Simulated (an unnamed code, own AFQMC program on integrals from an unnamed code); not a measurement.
# WCl (quartet): AFQMC on the coupled-cluster ladder at distance W1–Cl2 = 2.417 Å, def2-SVP

How near does AFQMC come to the top of the ladder for WCl (quartet)?

Computed with the unnamed code, Gaussian basis, and an in-house AFQMC program on its integrals; all values are calculated. Level: def2-SVP, frozen cores.

Plan: PBE (unrestricted); r2SCAN (unrestricted); PBE0 (unrestricted); B3LYP (unrestricted); wB97M-V (unrestricted); B2PLYP (unrestricted); CCSD(T) on UHF; CCSDT(Q) on UHF; Phaseless AFQMC, CISD trial on UHF; CCSD(T) on ROHF; CCSDT(Q) on ROHF; Phaseless AFQMC, CISD trial on ROHF.

8 further runs of the same task are left out: 2 for a known fault of the program, 6 that didn't finish. Runs told in other sessions of the task aren't counted.

### 1 The geometry

The geometry derives from a PBE0/def2-TZVP stationary point (not a proven minimum). One bond is set to the value named and the two fragments are kept rigid. No spin-orbit coupling is included. Elements past krypton take def2 core potentials.

2 atoms, charge 0, spin multiplicity 4.

Atoms are counted from 1 here; the program's logs count them from 0.

Bond lengths: W1–Cl2 2.417 Å.

### 2 PBE (unrestricted)

File in.yaml:

```yaml
crystal:
  periodic: [false, false, false]
  atoms:
    - {symbol: W, position_ang: [0.000000, 0.000000, 0.000000]}
    - {symbol: Cl, position_ang: [0.000000, 0.000000, 2.417000]}
basis:
  gaussian: {orbitals: def2-SVP}
magnetization: {spin_polarized: true, initial_magnetization: 3}
hamiltonian: {xc: {name: PBE}}
output: {orbitals: {seedname: orbitals}}
```

Command:

```console
$ dft run in.yaml --threads 1 --pin off --events-out ev --progress --plain --max-ram 1382MiB
```

What it wrote:

```text
Functional definition: PBE
  name "PBE"
  cite "Perdew, Burke & Ernzerhof, Phys. Rev. Lett. 77, 3865 (1996) doi:10.1103/PhysRevLett.77.3865"
  parent pbe
  parameter kappa = 0.804
  parameter beta = 0.06672455060314922
  exchange = pbe_x(kappa = kappa, mu = beta*pi^2/3)
  correlation = pbe_c(beta = beta)
502 factors; their error is unknown
mean field evaluation 1: about -14336.0025 eV, gradient 1.0e1 eV
mean field evaluation 2: about -14332.8004 eV, gradient 2.2e1 eV
mean field evaluation 4: about -14336.8759 eV, gradient 2.1e0 eV
mean field evaluation 8: about -14336.9391 eV, gradient 7.4e-2 eV
mean field evaluation 16: about -14336.9034 eV, gradient 4.3e-4 eV
mean field evaluation 32: about -14336.0025 eV, gradient 1.0e1 eV
mean field evaluation 64: about -14336.7931 eV, gradient 2.3e-3 eV
mean field evaluation 96: about -14336.1641 eV, gradient 5.5e0 eV
mean field evaluation 128: about -14336.8042 eV, gradient 5.2e-1 eV
mean field evaluation 160: about -14334.8263 eV, gradient 6.7e0 eV
mean field evaluation 192: about -14336.3441 eV, gradient 1.5e0 eV
mean field -14337.16007420 eV, -526.8809146508 hartree, gradient 5.8e-6 eV, S^2 4.463489; 16 other end points of the search recorded, 0 dependent functions left out
reference -14337.16010643 eV, -526.8809158351 hartree; 17, 14 occupied and 33, 36 virtual orbitals, 502 factors
Total energy: -14337.16010643 eV, -526.8809158351 hartree
```

It took 9 s on 1 thread of Intel Xeon 6975P-C (Granite Rapids), shared host.

From the report: ⟨S²⟩ of the determinant 4.463 (pure quartet: 3.75). The determinant of PBE (⟨S²⟩ 4.46) is far from a pure spin state, so its energy mixes those of several spin states; that is harmless only where they are near-degenerate.

### 3 r2SCAN (unrestricted)

in.yaml: that of step 2 with these lines changed.

```diff
@@ -8,3 +8,2 @@
 magnetization: {spin_polarized: true, initial_magnetization: 3}
-hamiltonian: {xc: {name: PBE}}
-output: {orbitals: {seedname: orbitals}}
+hamiltonian: {xc: {name: r2SCAN}}
```

Same command.

What it wrote, cut to the lines that bear on the results:

```text
Functional definition: r2SCAN
  name "r2SCAN"
  cite "Furness, Kaplan, Ning, Perdew & Sun, J. Phys. Chem. Lett. 11, 8208 (2020) doi:10.1021/acs.jpclett.0c02405"
  cite "Furness, Kaplan, Ning, Perdew & Sun, J. Phys. Chem. Lett. 11, 9248 (2020) doi:10.1021/acs.jpclett.0c03077"
  parent r2scan
[...]
502 factors; their error is unknown
[...]
mean field -14341.70849228 eV, -527.0480659322 hartree, gradient 1.3e-5 eV, S^2 4.599529; 9 other end points of the search recorded, 0 dependent functions left out
reference -14341.70851212 eV, -527.0480666613 hartree; 17, 14 occupied and 33, 36 virtual orbitals, 502 factors
Total energy: -14341.70851212 eV, -527.0480666613 hartree
```

It took 20 s on 1 thread of Intel Xeon 6975P-C (Granite Rapids), shared host.

From the report: ⟨S²⟩ of the determinant 4.600 (pure quartet: 3.75). The determinant of r2SCAN (⟨S²⟩ 4.60) is far from a pure spin state, so its energy mixes those of several spin states; that is harmless only where they are near-degenerate.

### 4 PBE0 (unrestricted)

in.yaml: that of step 3 with these lines changed.

```diff
@@ -8,2 +8,3 @@
 magnetization: {spin_polarized: true, initial_magnetization: 3}
-hamiltonian: {xc: {name: r2SCAN}}
+hamiltonian: {xc: {name: PBE0}}
+output: {orbitals: {seedname: orbitals}}
```

The command is unchanged.

What it wrote, cut to the lines that bear on the results:

```text
Functional definition: PBE0
  name "PBE0"
  cite "Adamo & Barone, J. Chem. Phys. 110, 6158 (1999) doi:10.1063/1.478522"
  cite "Perdew, Burke & Ernzerhof, Phys. Rev. Lett. 77, 3865 (1996) doi:10.1103/PhysRevLett.77.3865"
  parent pbe
[...]
475 factors; integrals over basis functions are off by at most 1.0e-3 eV
[...]
mean field -14336.95446596 eV, -526.8733586873 hartree, gradient 1.7e-5 eV, S^2 4.527489; 11 other end points of the search recorded, 0 dependent functions left out
reference -14336.95449035 eV, -526.8733595837 hartree; 17, 14 occupied and 33, 36 virtual orbitals, 475 factors
Total energy: -14336.95449035 eV, -526.8733595837 hartree
```

Run time: 4.6 s. Hardware: 1 thread of Intel Xeon 6975P-C (Granite Rapids), shared host.

From the report: ⟨S²⟩ of the determinant 4.527 (pure quartet: 3.75). The determinant of PBE0 (⟨S²⟩ 4.53) is far from a pure spin state, so its energy mixes those of several spin states; that is harmless only where they are near-degenerate.

### 5 B3LYP (unrestricted)

in.yaml: that of step 4 with these lines changed.

```diff
@@ -8,3 +8,2 @@
 magnetization: {spin_polarized: true, initial_magnetization: 3}
-hamiltonian: {xc: {name: PBE0}}
-output: {orbitals: {seedname: orbitals}}
+hamiltonian: {xc: {name: B3LYP}}
```

The command is unchanged.

What it wrote, cut to the lines that bear on the results:

```text
Functional definition: B3LYP
  name "B3LYP"
  cite "Stephens, Devlin, Chabalowski & Frisch, J. Phys. Chem. 98, 11623 (1994) doi:10.1021/j100096a001"
  cite "Becke, Phys. Rev. A 38, 3098 (1988) doi:10.1103/PhysRevA.38.3098"
  cite "Lee, Yang & Parr, Phys. Rev. B 37, 785 (1988) doi:10.1103/PhysRevB.37.785"
  cite "Vosko, Wilk & Nusair, Can. J. Phys. 58, 1200 (1980) doi:10.1139/p80-159"
[...]
475 factors; integrals over basis functions are off by at most 1.0e-3 eV
[...]
mean field -14342.38738974 eV, -527.0730149535 hartree, gradient 1.3e-5 eV, S^2 4.380753; 11 other end points of the search recorded, 0 dependent functions left out
reference -14342.38756560 eV, -527.0730214165 hartree; 17, 14 occupied and 33, 36 virtual orbitals, 475 factors
Total energy: -14342.38756560 eV, -527.0730214165 hartree
```

It took 4.1 s on 1 thread of Intel Xeon 6975P-C (Granite Rapids), shared host.

From the report: ⟨S²⟩ of the determinant 4.381 (pure quartet: 3.75). The determinant of B3LYP (⟨S²⟩ 4.38) is far from a pure spin state, so its energy mixes those of several spin states; that is harmless only where they are near-degenerate.

### 6 wB97M-V (unrestricted)

in.yaml: that of step 5 with these lines changed.

```diff
@@ -8,2 +8,3 @@
 magnetization: {spin_polarized: true, initial_magnetization: 3}
-hamiltonian: {xc: {name: B3LYP}}
+hamiltonian: {xc: {name: wB97M-V}}
+output: {orbitals: {seedname: orbitals}}
```

Launched as before.

What it wrote, cut to the lines that bear on the results:

```text
Functional definition: wB97M-V
  name "wB97M-V"
  cite "Mardirossian & Head-Gordon, J. Chem. Phys. 144, 214110 (2016) doi:10.1063/1.4952647"
  cite "Becke, J. Chem. Phys. 107, 8554 (1997) doi:10.1063/1.475007"
  cite "Vydrov & Van Voorhis, J. Chem. Phys. 133, 244103 (2010) doi:10.1063/1.3521275"
  # Of w^i u^j: cxij and so on, Table III.
[...]
  gx(w, u) = 1 - cx + cx01*u + cx10*w
  gss(w, u) = css00 + css04*u^4 + css10*w + css20*w^2 + css43*w^4*u^3
  gos(w, u) = cos00 + cos10*w + (cos20 + cos21*u)*w^2 + (cos60 + cos61*u)*w^6
[...]
      + integral(e_c_pw_mod_opposite_spin*gos(b97_w_opposite, b97_u_opposite)) + vv10(b, c)
475 factors; integrals over basis functions are off by at most 1.0e-3 eV
106 factors; integrals over basis functions are off by at most 8.9e-4 eV
[...]
mean field -14338.27657033 eV, -526.9219451269 hartree, gradient 4.3e-6 eV, S^2 4.286667; 12 other end points of the search recorded, 0 dependent functions left out
reference -14338.27660763 eV, -526.9219464974 hartree; 17, 14 occupied and 33, 36 virtual orbitals, 475 factors
Total energy: -14338.27660763 eV, -526.9219464974 hartree
```

Run time: 24 s. Hardware: 1 thread of Intel Xeon 6975P-C (Granite Rapids), shared host; peak memory 0.28 GiB.

From the report: ⟨S²⟩ of the determinant 4.287 (pure quartet: 3.75). The determinant of wB97M-V (⟨S²⟩ 4.29) is far from a pure spin state, so its energy mixes those of several spin states; that is harmless only where they are near-degenerate.

### 7 B2PLYP (unrestricted)

in.yaml: that of step 6 with these lines changed.

```diff
@@ -8,3 +8,3 @@
 magnetization: {spin_polarized: true, initial_magnetization: 3}
-hamiltonian: {xc: {name: wB97M-V}}
-output: {orbitals: {seedname: orbitals}}
+hamiltonian: {xc: {name: B2PLYP}}
+correlation: {electrons: outside_noble_gas}
```

Same command.

What it wrote, cut to the lines that bear on the results:

```text
Functional definition: B2PLYP
  name "B2PLYP"
  cite "Grimme, J. Chem. Phys. 124, 034108 (2006) doi:10.1063/1.2148954"
  cite "Becke, Phys. Rev. A 38, 3098 (1988) doi:10.1103/PhysRevA.38.3098"
  cite "Lee, Yang & Parr, Phys. Rev. B 37, 785 (1988) doi:10.1103/PhysRevB.37.785"
[...]
475 factors; integrals over basis functions are off by at most 1.0e-3 eV
[...]
mean field -14329.71724795 eV, -526.6073958309 hartree, gradient 1.8e-6 eV, S^2 4.485407; 12 other end points of the search recorded, 0 dependent functions left out
9 core orbitals not correlated: weight in the atoms' cores, before any rotation towards them, 0.999 or more for the frozen orbitals, at most 0.000 for the correlated occupied ones
reference -14329.71735891 eV, -526.6073999086 hartree; 8, 5 occupied and 33, 36 virtual orbitals, 475 factors
second order -7.22768158 eV of doubles, -0.00000000 eV of singles
Total energy: -14331.66883293 eV, -526.6791152563 hartree
```

Wall time 7.5 s (1 thread of Intel Xeon 6975P-C (Granite Rapids), shared host).

From the report: ⟨S²⟩ of the determinant 4.485 (pure quartet: 3.75). The determinant of B2PLYP (⟨S²⟩ 4.49) is far from a pure spin state, so its energy mixes those of several spin states; that is harmless only where they are near-degenerate.

### 8 CCSD(T) on UHF

in.yaml: that of step 7 with these lines changed.

```diff
@@ -8,3 +8,2 @@
 magnetization: {spin_polarized: true, initial_magnetization: 3}
-hamiltonian: {xc: {name: B2PLYP}}
-correlation: {electrons: outside_noble_gas}
+correlation: {method: ccsd_t, electrons: outside_noble_gas, hamiltonian_folder: ham}
```

The command is unchanged.

What it wrote, cut to the lines that bear on the results:

```text
Functional definition: HF
  name "HF"
  cite "Fock, Z. Phys. 61, 126 (1930) doi:10.1007/BF01340294"
  parent pbe
[...]
475 factors; integrals over basis functions are off by at most 1.0e-3 eV
[...]
mean field -14305.39209946 eV, -525.7134631121 hartree, gradient 7.5e-6 eV, S^2 4.603560; 26 other end points of the search recorded, 0 dependent functions left out
determinant -14305.39209946 eV, -525.7134631121 hartree, with singles and doubles -14311.74167424 eV, -525.9468056813 hartree
determinant -14305.32365440 eV, -525.7109478024 hartree, with singles and doubles -14311.68449106 eV, -525.9447042383 hartree
determinant -14305.31547800 eV, -525.7106473253 hartree, with singles and doubles -14311.52909798 eV, -525.9389936478 hartree
determinant -14305.00261924 eV, -525.6991499780 hartree, with singles and doubles -14311.44011418 eV, -525.9357235534 hartree
[...]
determinant -14304.75926571 eV, -525.6902069006 hartree, with singles and doubles -14311.89516360 eV, -525.9524463113 hartree
determinant -14304.59422635 eV, -525.6841418161 hartree, with singles and doubles -14311.86132578 eV, -525.9512027942 hartree
9 core orbitals not correlated: weight in the atoms' cores, before any rotation towards them, 0.999 or more for the frozen orbitals, at most 0.001 for the correlated occupied ones
reference -14305.39209946 eV, -525.7134631121 hartree; 8, 5 occupied and 33, 36 virtual orbitals, 475 factors
second order -5.60896374 eV of doubles, -0.00000000 eV of singles
cycle   1  -6.60118316 eV  change    2.3e-6 eV  update   5.1e-6
[...]
cycle   8  -6.60115424 eV  change    1.9e-6 eV  update   1.2e-6
perturbative correction -0.57692522 eV, -0.0212016106 hartree
WARN: the results are in doubt because among natural orbitals the method converges to other amplitudes
Total energy: -14312.57017891 eV, -525.9772526665 hartree
In doubt: among natural orbitals the method converges to other amplitudes
```

It took 19 s on 1 thread of Intel Xeon 6975P-C (Granite Rapids), shared host.

From the report: ⟨S²⟩ of the determinant 4.604 (pure quartet: 3.75); correlation -7.1781 eV; T1 0.062; largest double amplitude 0.30. The determinant of CCSD(T) (⟨S²⟩ 4.60) is far from a pure spin state, so its energy mixes those of several spin states; high orders of coupled cluster remove much of that, low ones don't. Mind the lines of doubt at the end of the log.

This run also writes the integrals to the folder ham.

### 9 CCSDT(Q) on UHF

in.yaml: that of step 8 with these lines changed.

```diff
@@ -8,2 +8,2 @@
 magnetization: {spin_polarized: true, initial_magnetization: 3}
-correlation: {method: ccsd_t, electrons: outside_noble_gas, hamiltonian_folder: ham}
+correlation: {method: ccsdt_q, electrons: outside_noble_gas}
```

Launched as before.

What it wrote, cut to the lines that bear on the results:

```text
Functional definition: HF
  name "HF"
  cite "Fock, Z. Phys. 61, 126 (1930) doi:10.1007/BF01340294"
  parent pbe
[...]
859 factors; integrals over basis functions are off by at most 1.9e-7 eV
[...]
mean field -14305.39219590 eV, -525.7134666562 hartree, gradient 7.3e-6 eV, S^2 4.603571; 26 other end points of the search recorded, 0 dependent functions left out
determinant -14305.39219590 eV, -525.7134666562 hartree, with singles and doubles -14311.74176351 eV, -525.9468089621 hartree
determinant -14305.32375061 eV, -525.7109513383 hartree, with singles and doubles -14311.68457863 eV, -525.9447074566 hartree
determinant -14305.31556675 eV, -525.7106505867 hartree, with singles and doubles -14311.52917916 eV, -525.9389966312 hartree
determinant -14305.00269860 eV, -525.6991528944 hartree, with singles and doubles -14311.44019131 eV, -525.9357263880 hartree
[...]
determinant -14304.75936883 eV, -525.6902106905 hartree, with singles and doubles -14311.89525455 eV, -525.9524496538 hartree
determinant -14304.59432218 eV, -525.6841453380 hartree, with singles and doubles -14311.86142720 eV, -525.9512065214 hartree
9 core orbitals not correlated: weight in the atoms' cores, before any rotation towards them, 0.999 or more for the frozen orbitals, at most 0.001 for the correlated occupied ones
reference -14305.39219590 eV, -525.7134666562 hartree; 8, 5 occupied and 33, 36 virtual orbitals, 859 factors
second order -5.60896621 eV of doubles, -0.00000000 eV of singles
cycle   1  -5.99670455 eV  change   -3.9e-1 eV  update   9.5e-2
[...]
perturbative correction -0.04227960 eV, -0.0015537467 hartree
the amplitudes ended above the screening CCSD energy; trying again from the screening CCSD amplitudes
[...]
cycle  46  -7.31380239 eV  change    7.6e-8 eV  update   8.5e-7
WARN: the amplitudes ended 0.206 eV above the screening CCSD of this reference; a lower solution may exist
Total energy: -14311.82959858 eV, -525.9500368413 hartree
```

Run time: 3.7 min. Hardware: 1 thread of Intel Xeon 6975P-C (Granite Rapids), shared host; peak memory 0.71 GiB.

From the report: ⟨S²⟩ of the determinant 4.604 (pure quartet: 3.75); correlation -6.4374 eV; T1 0.115; largest double amplitude 0.16. The determinant of CCSDT(Q) (⟨S²⟩ 4.60) is far from a pure spin state, so its energy mixes those of several spin states; high orders of coupled cluster remove much of that, low ones don't. The report marks this result as in doubt.

### 10 Phaseless AFQMC, CISD trial on UHF

It reads the integrals that the CCSD(T) run on this determinant wrote.

Command:

```console
$ afqmc ham --method phaseless --trial cisd --walkers 60 --populations 1 --least-time 40 --time-step 0.005 --steps-per-block 50 --equilibration-blocks 40 --max-blocks 300 --target-error 0.00043 --factor-cut 1e-05 --start spin_pure --seed 7863 --release-times 0.24,0.6,1.2,1.8,2.6 --release-step 0.04 --release-every 4 --taylor-order 6
```

What it wrote:

```text
orbitals 41  electrons 8 5  factors 326 of 475
reference energy -525.71346311 Eh
CCSD correlation -0.24258733 Eh in 31 cycles, weight of the determinant in the CISD state 0.5674
energy of the start -526.047628 Eh
 block  time / (1/Eh)  mean weight  energy / Eh
     1     0.250  0.9973  -525.996545
     2     0.500  1.0010  -525.976294
     3     0.750  0.9989  -525.967789
     4     1.000  1.0007  -525.972358
     5     1.250  0.9994  -525.972413
     6     1.500  0.9985  -525.965332
     7     1.750  1.0024  -525.960765
     8     2.000  0.9991  -525.956575
     9     2.250  0.9980  -525.955227
    10     2.500  1.0017  -525.958215
    17     4.250  1.0008  -525.960360
    25     6.250  0.9974  -525.952679
    33     8.250  0.9995  -525.963834
    41    10.250  1.0002  -525.959351
    49    12.250  1.0013  -525.947141
    57    14.250  0.9996  -525.948462
    65    16.250  1.0011  -525.950988
    73    18.250  1.0003  -525.953289
    81    20.250  1.0001  -525.956610
    89    22.250  0.9975  -525.956934
    97    24.250  1.0009  -525.952874
   105    26.250  1.0004  -525.944675
   113    28.250  0.9997  -525.944180
   121    30.250  0.9995  -525.956480
   129    32.250  1.0012  -525.946703
   137    34.250  0.9999  -525.954482
   145    36.250  0.9999  -525.953632
   153    38.250  1.0011  -525.945592
   161    40.250  0.9994  -525.954766
   169    42.250  1.0017  -525.952854
   177    44.250  1.0009  -525.952695
   185    46.250  0.9983  -525.964574
   193    48.250  1.0023  -525.958851
   201    50.250  1.0022  -525.962191
   209    52.250  0.9991  -525.953155
   217    54.250  1.0000  -525.956581
   225    56.250  1.0010  -525.954771
   233    58.250  1.0015  -525.959690
   241    60.250  0.9981  -525.957666
   249    62.250  1.0014  -525.958195
   257    64.250  1.0020  -525.945365
   265    66.250  0.9994  -525.963052
   273    68.250  1.0008  -525.951272
   281    70.250  0.9999  -525.957727
   289    72.250  0.9974  -525.959249
   297    74.250  1.0006  -525.957338
   305    76.250  1.0010  -525.944918
   313    78.250  0.9978  -525.957820
   321    80.250  0.9990  -525.965441
   329    82.250  0.9998  -525.955488
   337    84.250  0.9996  -525.941957
blocks merged  error / Eh  count
     1  0.000329  300
     2  0.000400  150
     4  0.000477  75
     8  0.000503  37
    16  0.000582  18
    32  0.000598  9
released: time / (1/Eh)  energy / Eh  error  mean overlap
  0.24  -525.955254  0.000847  1.0041
  0.60  -525.954730  0.000794  0.9990
  1.20  -525.952971  0.001058  1.0050
  1.80  -525.951993  0.001225  0.9864
  2.60  -525.955485  0.001515  0.9855
energy -525.954163 +/- 0.000582 Eh
```

Energy -14311.9419 ± 0.0158 eV. Caveats: constraint bias not in the error; other amplitudes.

### 11 CCSD(T) on ROHF

File in.yaml:

```yaml
crystal:
  periodic: [false, false, false]
  atoms:
    - {symbol: W, position_ang: [0.000000, 0.000000, 0.000000]}
    - {symbol: Cl, position_ang: [0.000000, 0.000000, 2.417000]}
basis:
  gaussian: {orbitals: def2-SVP}
magnetization: {spin_polarized: false, initial_magnetization: 3}
correlation: {method: ccsd_t, electrons: outside_noble_gas, hamiltonian_folder: ham}
```

Command:

```console
$ dft run in.yaml --threads 1 --pin off --events-out ev --progress --plain --max-ram 1382MiB
```

What it wrote, cut to the lines that bear on the results:

```text
Functional definition: HF
  name "HF"
  cite "Fock, Z. Phys. 61, 126 (1930) doi:10.1007/BF01340294"
  parent pbe
[...]
475 factors; integrals over basis functions are off by at most 1.0e-3 eV
[...]
mean field -14304.73728451 eV, -525.6893991065 hartree, gradient 1.7e-6 eV, S^2 3.750000; 34 other end points of the search recorded, 0 dependent functions left out
[...]
determinant -14304.73728451 eV, -525.6893991065 hartree, with singles and doubles -14311.36801477 eV, -525.9330739491 hartree
determinant -14304.61508521 eV, -525.6849083650 hartree, with singles and doubles -14311.42842082 eV, -525.9352938306 hartree
determinant -14304.61508521 eV, -525.6849083650 hartree, with singles and doubles -14311.42842074 eV, -525.9352938277 hartree
determinant -14303.93649909 eV, -525.6599707851 hartree, with singles and doubles -14310.22247474 eV, -525.8909761296 hartree
[...]
determinant -14304.73728451 eV, -525.6893991065 hartree, with singles and doubles -14311.38369702 eV, -525.9336502610 hartree
determinant -14304.61508521 eV, -525.6849083650 hartree, with singles and doubles -14311.46985183 eV, -525.9368163919 hartree
determinant -14304.61508521 eV, -525.6849083650 hartree, with singles and doubles -14311.46985163 eV, -525.9368163849 hartree
unrestricted determinant -14305.39209946 eV, -525.7134631121 hartree, S^2 4.6036
9 core orbitals not correlated: weight in the atoms' cores, before any rotation towards them, 0.999 or more for the frozen orbitals, at most 0.001 for the correlated occupied ones
reference -14304.61508521 eV, -525.6849083650 hartree; 8, 5 occupied and 33, 36 virtual orbitals, 475 factors
second order -5.98349526 eV of doubles, -0.05385036 eV of singles
cycle   1  -6.85476859 eV  change   -2.0e-6 eV  update   5.5e-6
perturbative correction -0.25606671 eV, -0.0094102779 hartree
Total energy: -14311.72592050 eV, -525.9462267422 hartree
```

Run time: 16 s. Hardware: 1 thread of Intel Xeon 6975P-C (Granite Rapids), shared host.

From the report: correlation -7.1108 eV; T1 0.081; largest double amplitude 0.09.

This run also writes the integrals to the folder ham.

[end of part 1 of 2]
